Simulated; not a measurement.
# HfTaN2: equation of state with LDA

The system is HfTaN2.

```xyz
4
Lattice="1.5863 0.9159 5.1344 -1.5863 0.9159 5.1344 0.0000 -1.8317 5.1344" Properties=species:S:1:pos:R:3 pbc="T T T"
Ta    0.0000    0.0000    7.7016
Hf    0.0000    0.0000    0.0000
N     0.0000    0.0000   11.5478
N     0.0000    0.0000    3.8554
```

The cell comes from a database or a generator and needn't be the stable form of this composition.

- Program: an electronic-structure code
- Task: equation of state
- Functional: LDA
- Potentials or basis: all-electron LAPW, scalar-relativistic
- Basis error allowed: 0.002 eV/atom
- k mesh: 10 × 10 × 10
- Occupations: fermi-dirac, width 0.05 eV
- Spin: no spin polarisation

```
Equilibrium volume                        : 10.68 Å³/atom
Bulk modulus at fixed shape and positions : 336 GPa
Pressure derivative of the bulk modulus   : 4.4
```

Energy against volume, from the lowest point:
```tsv
volume (Å³/atom)	energy (meV/atom)
10.518	2.49
10.742	0.00
10.965	7.09
11.189	22.73
11.413	46.02
11.637	76.15
11.861	112.38
```

All runs of the series together: 7.8 min on 2 threads of Arm Neoverse V2 (shared host).

Caveat: the cell was scaled at fixed shape and fractional positions, which overstates the stiffness of a crystal with free parameters, most of all of layers and chains. The run has no spin-orbit coupling, so splittings on Hf, Ta are missing.
